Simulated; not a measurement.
**SnTe: the cell at several levels of theory**

How does the equilibrium cell of the published phase of SnTe (Fm-3m) depend on the functional? It is relaxed with PBE, r2SCAN, PBEsol, LDA and HSE06.

The COD entry's cell or inner coordinates are ideal or old and differ from later refinements, so a difference from it is no clean test against experiment.

Program: an electronic-structure code. PAW datasets, plane waves, zero pressure. Calculated at 0 K for a non-magnetic cell.

### 1 Starting point

The symmetry is Fm-3m (No. 225, cubic); a = 6.302 Å in the conventional setting, 31.28 Å³ an atom. Near Sn stand 6 Te at 3.15 Å; near Te stand 6 Sn at 3.15 Å.

Structure file:

```cif
data_structure
_symmetry_space_group_name_H-M 'P 1'
_symmetry_Int_Tables_number 1
_cell_length_a 4.4560
_cell_length_b 4.4560
_cell_length_c 4.4560
_cell_angle_alpha 60.000
_cell_angle_beta 60.000
_cell_angle_gamma 60.000
_cell_volume 62.56
loop_
_atom_site_label
_atom_site_type_symbol
_atom_site_fract_x
_atom_site_fract_y
_atom_site_fract_z
_atom_site_occupancy
Sn1 Sn 0.00000 0.00000 0.00000 1
Te1 Te 0.50000 0.50000 0.50000 1
```

### 2 Relaxation with PBE

input.yaml

```yaml
crystal:
  lattice:
    - [0.0, 3.15085, 3.15085]
    - [3.15085, 0.0, 3.15085]
    - [3.15085, 3.15085, 0.0]
  atoms:
    - { symbol: Sn, position: [0.0, 0.0, 0.0] }
    - { symbol: Te, position: [0.5, 0.5, 0.5] }
kpoints:
  mp_grid: { grid: [6, 6, 6] }
hamiltonian:
  xc: pbe
scf:
  occupations: { method: fermi_dirac, width: 0.02 }
relax:
  f_tol: 0.005
  cell: {}
```

Run with:

```sh
$ dft run input.yaml --threads 2 --pin off --max-ram 2211MiB --backend cpu --events-out ev --progress --plain --runs-dir out
```

After this run come: Relaxation with r2SCAN; Relaxing with PBEsol; LDA: cell and atoms; Relaxation with HSE06.

**Question.** What will these runs give? Wanted: for each run, a; volume; space group; SCF geometries.

The runs gave:

| level | a (Å) | volume (Å³/atom) | space group | SCF geometries |
| --- | --- | --- | --- | --- |
| PBE | 6.414 | 32.989 | Fm-3m | 4 |
| r2SCAN | 6.379 | 32.442 | Fm-3m | 4 |
| PBEsol | 6.286 | 31.043 | Fm-3m | 5 |
| LDA | 6.234 | 30.290 | Fm-3m | 5 |
| HSE06 | 6.364 | 32.224 | Fm-3m | 4 |

What this shows: From the start to the first minimum the volume moved by +5.5 %. The volume runs from LDA (least) to PBE (most), a spread of 8.9 %, or 2.9 % in length if all axes shared it alike. A measured a is 6.3129 Å (“Experimental search for the origin of low-energy modes in topological materials”, 2017, arxiv:1709.04000); the misses are PBE +1.6 %, r2SCAN +1.0 %, PBEsol -0.4 %, LDA -1.2 %, HSE06 +0.8 %. 3 values of this kind are on record in papers (6.3129 to 6.327 Å); this one was drawn at random. The calculation is for a static lattice, without the thermal expansion and zero-point motion that a deposited cell holds. The meshes differ: PBE 6×6×6, r2SCAN 6×6×6, PBEsol 6×6×6, LDA 6×6×6, HSE06 4×4×4.

**Sources of the measured values.**

From “Experimental search for the origin of low-energy modes in topological materials”, 2017, arxiv:1709.04000, for a bulk crystal of SnTe: lattice constant a 6.3129 ± 0.0003 Å.

Wall times with 2 atoms in the input: PBE relaxation, 4.2 s; PBEsol relaxation, 5.1 s; LDA relaxation, 5.1 s; r2SCAN relaxation, 11 s; HSE06 relaxation, 69 s. They ran on 2 threads (processor not recorded). This isn't a like-for-like benchmark. The program was a development build.
